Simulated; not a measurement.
# Bi2Se3: response to strain, part 2 of 2

Bi2Se3 is deformed so: zz strain of +2 %. What stress and forces result, by LAPW, PAW and all-electron datasets made for the crystal?

DFT PBEsol; a database cell (COD). «Crystal datasets» are all-electron PAW datasets made for this crystal.

### 5 All-electron PAW on datasets made for the crystal

The input, input.yaml:

```yaml
crystal:
  lattice:
    - [2.0714992968, 1.1959806766, 9.7362366]
    - [-2.0714992968, 1.1959806766, 9.7362366]
    - [0.0, -2.3919613533, 9.7362366]
  atoms:
    - { symbol: Bi, position: [0.4008, 0.4008, 0.4008] }
    - { symbol: Bi, position: [0.5992, 0.5992, 0.5992] }
    - { symbol: Se, position: [0.0, 0.0, 0.0] }
    - { symbol: Se, position: [0.2117, 0.2117, 0.2117] }
    - { symbol: Se, position: [0.7883, 0.7883, 0.7883] }
kpoints:
  mp_grid: { grid: [6, 6, 6] }
scf:
  occupations: { method: fermi_dirac, width: 0.03 }
hamiltonian:
  xc: pbesol
  pseudopotentials: { kind: all_electron, datasets: crystal }
output:
  forces: true
  stress: true
  eigenvalues: true
  efg: { contact_densities: true }
```

Run with:

```bash
$ dft run input.yaml --threads 2 --pin off --max-ram 8192MiB --backend cpu --events-out ev --progress --plain --runs-dir out
```

Log:

```text
basis.fft_grid_basis auto: the FFT boxes are laid along the combinations [[1, 0, -1], [0, 1, -1], [0, 0, 1]] of the cell's own vectors, 4.143, 4.143 and 10.026 Å long. The dense box has 24×24×54 points. Along the cell's own vectors, as sized, it would have 54×54×54, 5.06 times as many. Of the 12 symmetry operations that the crystal satisfies within crystal.symmetry.tolerance (time reversal apart; of a slab, those that keep its plane) the dense box along the cell's own vectors carries 12, and the one as laid loses 8 of those. basis.fft_grid_basis: typed keeps the cell's own vectors: state it where this run's energies or levels are differenced outside the engine with another run's, or held beside a run that keeps those vectors.
hamiltonian.pseudopotentials.datasets: crystal makes datasets for this crystal and solves the spheres of its atoms anew in each pass: cutoff 240.0 eV, the density's 960.0 eV; for an error of 0.50 meV an atom under PBE, 2.5 meV for the cell; an energy difference from a run of another recipe may be off by several times the error for the cell, under r2SCAN by more, where some 0.1 meV an atom stays at smaller errors; Se in spheres of 1.376 Å, 6 of its electrons in bands, 10 on its site; Bi in spheres of 1.376 Å, 15 of its electrons in bands; only band paths and densities of states list, in semicore columns, the levels of the semicore shells that are solved separately: 3d of Se
Bi: output.efg is read without spin–orbit coupling, which moves field gradients at and beside such atoms by some per cent and up to a factor of two; PAW files take it under magnetization.noncollinear and magnetization.spin_orbit
Engine: dft
Pseudopotentials: kind: all_electron
Pseudopotential: Bi, paw, valence charge 15, recommended cutoff 240 eV (normal), Koelling and Harmon's equation, gaussian nucleus
Pseudopotential: Se, paw, valence charge 16, recommended cutoff 240 eV (normal), Koelling and Harmon's equation, gaussian nucleus
Functional definition: PBEsol
  exchange = pbesol_x
  correlation = pbesol_c
Crystal: 5 atoms, lattice volume = 144.728 Å³
Basis set: ecut = 240 eV, 1219 PW (Γ), FFT grids on a1−a3, a2−a3, a3, exchange–correlation on 48×48×108 points (8 copies of the dense FFT grid, shifted against one another)
Bands: 29, of which v1, the nominal top of the filled ones, is band 24 counted from 1 (23 counted from 0)
Symmetry: 12 space group operations
Space group: R-3m (ITA 166), of the structure as read, at distance tolerance 5.3e-5 Å
k-points: 32 of 216
Non-local potential: Bi, projectors of the file, l = 0: 1, l = 1: 1, l = 2: 2
Non-local potential: Se, projectors of the file, l = 0: 1, l = 1: 1
PAW form: soft (Blöchl's): semilocal exchange-correlation on the pseudo side does not see the compensation charge
PAW one-centre angular grid: Bi, 590 points (default); XC on its mesh's 1809 points in the sphere
PAW one-centre angular grid: Se, 110 points (default); XC on its mesh's 1903 points in the sphere
Initial density: superposition of atomic densities (neutral atoms: chi_scale 0, normalization atom)
Initial wavefunctions: pseudopotential atomic-orbital guess
Functional: x = pbesol(κ = 0.804, μ = 0.12345679012345678), c = pbesol(β = 0.046)
iter 1 solved again at ethr=6.51e-3 eV; its pass at ethr=1.00e-1 eV (dr2=3.12e0 eV) is discarded
SCF iter   1: F=—  HF=-1369347.972047 eV  |F-HF|=—  |Δ(HF+E_count)|=         —  Δρ=2.92e-2  dr2=3.22e0  ethr=6.51e-3  ⟨swp⟩=3.3  Hψ=4600  notcnv=0
preconditioner: auto → Resta (q_TF=auto, 2.270 Å⁻¹)  ε∞=4.7  [insulator: Δε(μ)=0.670 eV  Ē_g=8.508 eV  σ=0.030 eV  W_gap=1.00  n_scr=30 (ndim 8)  ℏωp=16.3 eV  f_vac=0.002  D(μ)=0.00/eV (n_scr^D=0)  ε∞_Penn≈4.7]
SCF iter   2: F=—  HF=-1369347.309444 eV  |F-HF|=—  |Δ(HF+E_count)|=   6.63e-1  Δρ=1.17e-2  dr2=3.66e-1  ethr=6.51e-3  ⟨swp⟩=3.0  Hψ=2083  notcnv=0
SCF iter   3: F=—  HF=-1369347.234753 eV  |F-HF|=—  |Δ(HF+E_count)|=   7.47e-2  Δρ=5.52e-3  dr2=7.57e-2  ethr=7.62e-4  ⟨swp⟩=3.4  Hψ=2610  notcnv=0  defer=2
SCF iter   4: F=—  HF=-1369347.223408 eV  |F-HF|=—  |Δ(HF+E_count)|=   1.13e-2  Δρ=2.10e-3  dr2=1.13e-2  ethr=1.58e-4  ⟨swp⟩=3.0  Hψ=2061  notcnv=0
iter 5 solved again at ethr=6.11e-7 eV; its pass at ethr=2.36e-5 eV (dr2=2.93e-4 eV) is discarded
SCF iter   5: F=—  HF=-1369347.227015 eV  |F-HF|=—  |Δ(HF+E_count)|=   3.61e-3  Δρ=4.44e-4  dr2=2.62e-4  ethr=6.11e-7  ⟨swp⟩=3.1  Hψ=4213  notcnv=0
eigensolver tolerance schedule: the retry pair's looser diagonalisation over-reported the residual by 0.12 of it (diagonalisation noise at 0.12 of the residual, at the tolerance the schedule requests for it); recorded, not acted on — ethr = c·dr2/N_el stays at c = 1.0e-1
SCF iter   6: F=—  HF=-1369347.227111 eV  |F-HF|=—  |Δ(HF+E_count)|=   9.69e-5  Δρ=1.48e-4  dr2=3.61e-5  ethr=5.46e-7  ⟨swp⟩=2.1  Hψ=1703  notcnv=0
SCF iter   7: F=—  HF=-1369347.227144 eV  |F-HF|=—  |Δ(HF+E_count)|=   3.26e-5  Δρ=3.39e-5  dr2=3.07e-6  ethr=7.52e-8  ⟨swp⟩=3.1  Hψ=1895  notcnv=0
SCF iter   8: F=—  HF=-1369347.227146 eV  |F-HF|=—  |Δ(HF+E_count)|=   1.81e-6  Δρ=1.36e-5  dr2=4.17e-7  ethr=6.39e-9  ⟨swp⟩=3.0  Hψ=1992  notcnv=0
SCF iter   9: F=-1369347.227146 eV  HF=-1369347.227146 eV  |F-HF|=2.40e-8  |Δ(HF+E_count)|=   2.02e-7  Δρ=4.61e-6  dr2=5.20e-8  ethr=8.70e-10  ⟨swp⟩=3.0  Hψ=2045  notcnv=0
SCF 1 converged in 9 iterations: F = -1369347.227147 eV  dr2 = 5.20e-8
  Residual-converged pass: ⟨swp⟩=4.0  Hψ=2427  notcnv=0  max |occ|·‖R‖ = 6.6e-6 eV (tolerance 6.7e-6 eV)  dr2=5.28e-8  dr2_onsite=3.04e-8  max |Δocc| = 1.1e-11
SCF converged after 9 iterations
Free energy (F): -1369347.227147 eV
Harris-Foulkes:  -1369347.227147 eV  (|F-HF|=2.40e-8)
Internal energy: -1369347.227082 eV  (E = F + TS)
E sigma→0 (E₀):  -1369347.227114 eV
Entropy (-TS):   -0.000065 eV (-0.013 meV/atom)
Past the cutoff: the bands carry plane waves up to 1.75 times it, of which those up to 1.5 times it add -0.000299 eV an atom, each by itself; the spheres take 0.000521 eV an atom off the energy for waves past 1.75 times it
By the cutoff:   a pressure is off by up to 0.008 GPa (1.2 times the spheres' own share and the shells' term, over an atom's volume, and 0.004 GPa: a bound that held against runs at twice the plane waves)
Past the cutoffs: a stress includes 0.0023 GPa for waves and charges beyond them, in addition to the slope of what the spheres take
In the spheres:  the bands' charges fall short by 1.0e-6 e at most (sound up to 1e-3), those of shells solved beside the bands by 1.7e-8 e (sound up to 5e-4)
Fermi energy:    10.815170 eV
--- Per-component energies (eV) ---
  The terms above E_closure are by the made datasets' own strengths, without shells solved beside the bands.
--- Forces (eV/Å), atoms counted from 1 ---
  atom   1  Bi     0.00000000     0.00000000    -0.13266544
  atom   2  Bi     0.00000000    -0.00000000     0.13266544
  atom   3  Se     0.00000000     0.00000000     0.00000000
  atom   4  Se     0.00000000    -0.00000000     0.11985623
  atom   5  Se     0.00000000     0.00000000    -0.11985623
  max |Σ_I F_I| component: 5.55e-17 eV/Å
--- Stress (GPa, compression-positive) ---
       -1.255867       0.000000      -0.000000
        0.000000      -1.255867       0.000000
       -0.000000       0.000000      -1.998708
  P = ⅓ Tr σ = -1.5035 GPa (-15.035 kbar)
  It holds what live shells' own plane waves past their cutoff add
--- PAW observables at the nuclei: V_zz in 10²¹ V/m², potentials from the cell's mean, atoms counted from 1 ---
  atom   1  Bi V_zz =    +0.406091   η = 0.0000   by run symmetry: allowed
            electrostatic potential = -17824.572645 V   contact ρ = 17871364.968023 e/Å³
  atom   2  Bi V_zz =    +0.406091   η = 0.0000   by run symmetry: allowed
            electrostatic potential = -17824.572645 V   contact ρ = 17871364.968023 e/Å³
  atom   3  Se V_zz =    +8.940409   η = 0.0000   by run symmetry: allowed
            electrostatic potential = -4710.120191 V   contact ρ = 262472.028931 e/Å³
  atom   4  Se V_zz =    -0.474640   η = 0.0000   by run symmetry: allowed
            electrostatic potential = -4709.918923 V   contact ρ = 262478.993140 e/Å³
  atom   5  Se V_zz =    -0.474640   η = 0.0000   by run symmetry: allowed
            electrostatic potential = -4709.918923 V   contact ρ = 262478.993140 e/Å³
--- Band table (eV; the first three rows and the last of 32) ---
  k-point 0: bands = ["-12.3398", "-12.3398", "-12.3384", "-12.3384", "-12.3253", "-12.3230", "-12.3157", "-12.3157", "-12.3136", "-12.3136", "-3.6110", "-2.9423", "-2.0563", "1.1221", "1.8642", "8.5100", "8.5502", "8.9407", "8.9407", "8.9567", "8.9567", "9.6019", "9.6019", "10.7046", "10.9258", "12.1414"]
  k-point 1: bands = ["-12.3433", "-12.3413", "-12.3337", "-12.3322", "-12.3222", "-12.3197", "-12.3186", "-12.3164", "-12.3164", "-12.3135", "-3.3632", "-2.7321", "-1.9161", "0.9692", "1.6037", "7.4194", "7.5183", "8.1021", "8.2969", "8.8389", "9.4406", "9.5001", "9.5984", "10.0341", "12.0491", "12.4181"]
  k-point 2: bands = ["-12.3525", "-12.3490", "-12.3274", "-12.3251", "-12.3236", "-12.3228", "-12.3132", "-12.3116", "-12.3112", "-12.3090", "-2.6722", "-2.2168", "-1.6257", "0.3977", "0.9293", "5.9772", "6.9845", "7.3630", "7.7360", "8.0936", "8.3247", "9.2235", "9.5449", "10.1040", "11.6687", "12.7350"]
  k-point 31: bands = ["-12.3399", "-12.3399", "-12.3384", "-12.3384", "-12.3252", "-12.3231", "-12.3157", "-12.3157", "-12.3135", "-12.3135", "-3.4549", "-3.2532", "-1.7944", "0.7125", "2.2140", "7.9796", "8.8352", "8.8352", "9.1674", "9.1674", "9.1935", "9.4570", "9.4570", "10.2027", "11.3614", "12.4218"]
```

It took 9.5 s on 2 threads of Arm Neoverse V1, shared host; peak memory 0.74 GiB.

Read from it: pressure -1.50 GPa; gap on the k mesh 0.22 eV; largest force 0.133 eV/Å; Vzz Bi1 0.41 (η = 0.00), Se3 8.94 (η = 0.00), Se4 -0.47 (η = 0.00) (10²¹ V/m²).

### 6 Side by side

Stress (GPa, compression positive):

```
          method     xx     yy     zz    yz    xz    xy
            LAPW  -1.25  -1.25  -2.00  0.00  0.00  0.00
             PAW  -1.27  -1.27  -2.01  0.00  0.00  0.00
crystal datasets  -1.26  -1.26  -2.00  0.00  0.00  0.00
```

Forces (eV/Å):

```csv
atom,LAPW x,LAPW y,LAPW z,PAW x,PAW y,PAW z,crystal datasets x,crystal datasets y,crystal datasets z
Bi1,0.000,0.000,-0.133,0.000,0.000,-0.132,0.000,0.000,-0.133
Bi2,0.000,0.000,0.133,0.000,0.000,0.132,0.000,0.000,0.133
Se3,0.000,0.000,0.000,0.000,0.000,0.000,0.000,0.000,0.000
Se4,0.000,0.000,0.120,0.000,0.000,0.121,0.000,0.000,0.120
Se5,0.000,0.000,-0.120,0.000,0.000,-0.121,0.000,0.000,-0.120
```

| method | pressure (GPa) | gap on the k mesh (eV) | largest force (eV/Å) | Vzz Bi1 (10²¹ V/m²) | Vzz Se3 (10²¹ V/m²) | Vzz Se4 (10²¹ V/m²) | SCF cycles, all passes |
| --- | --- | --- | --- | --- | --- | --- | --- |
| LAPW | -1.50 | 0.22 | 0.133 | – | – | – | 9 |
| PAW | -1.51 | 0.22 | 0.132 | 0.43 | 8.86 | -0.44 | 8 |
| crystal datasets | -1.50 | 0.22 | 0.133 | 0.41 | 8.94 | -0.47 | 9 |

### 7 What came out

This closing draws on all 2 parts.

| quantity | value |
| --- | --- |
| pressure | LAPW -1.50, PAW -1.51, crystal datasets -1.50 GPa |
| largest shear or deviatoric stress (LAPW) | 0.50 GPa |

The largest part of the stress beyond the pressure is 0.50 GPa in size, in the zz component; the atoms are carried along and not relaxed. No run of the undeformed cell stands beside it, so the pressure holds what the given cell had before the change. PAW: stress within 0.01 GPa of LAPW, forces within 1 meV/Å. Crystal datasets: stress within 0.01 GPa of LAPW, forces within 1 meV/Å. Spin-orbit coupling is left out, though the cell holds Bi; in elements this heavy it can shift bands and gaps by tenths of an eV.
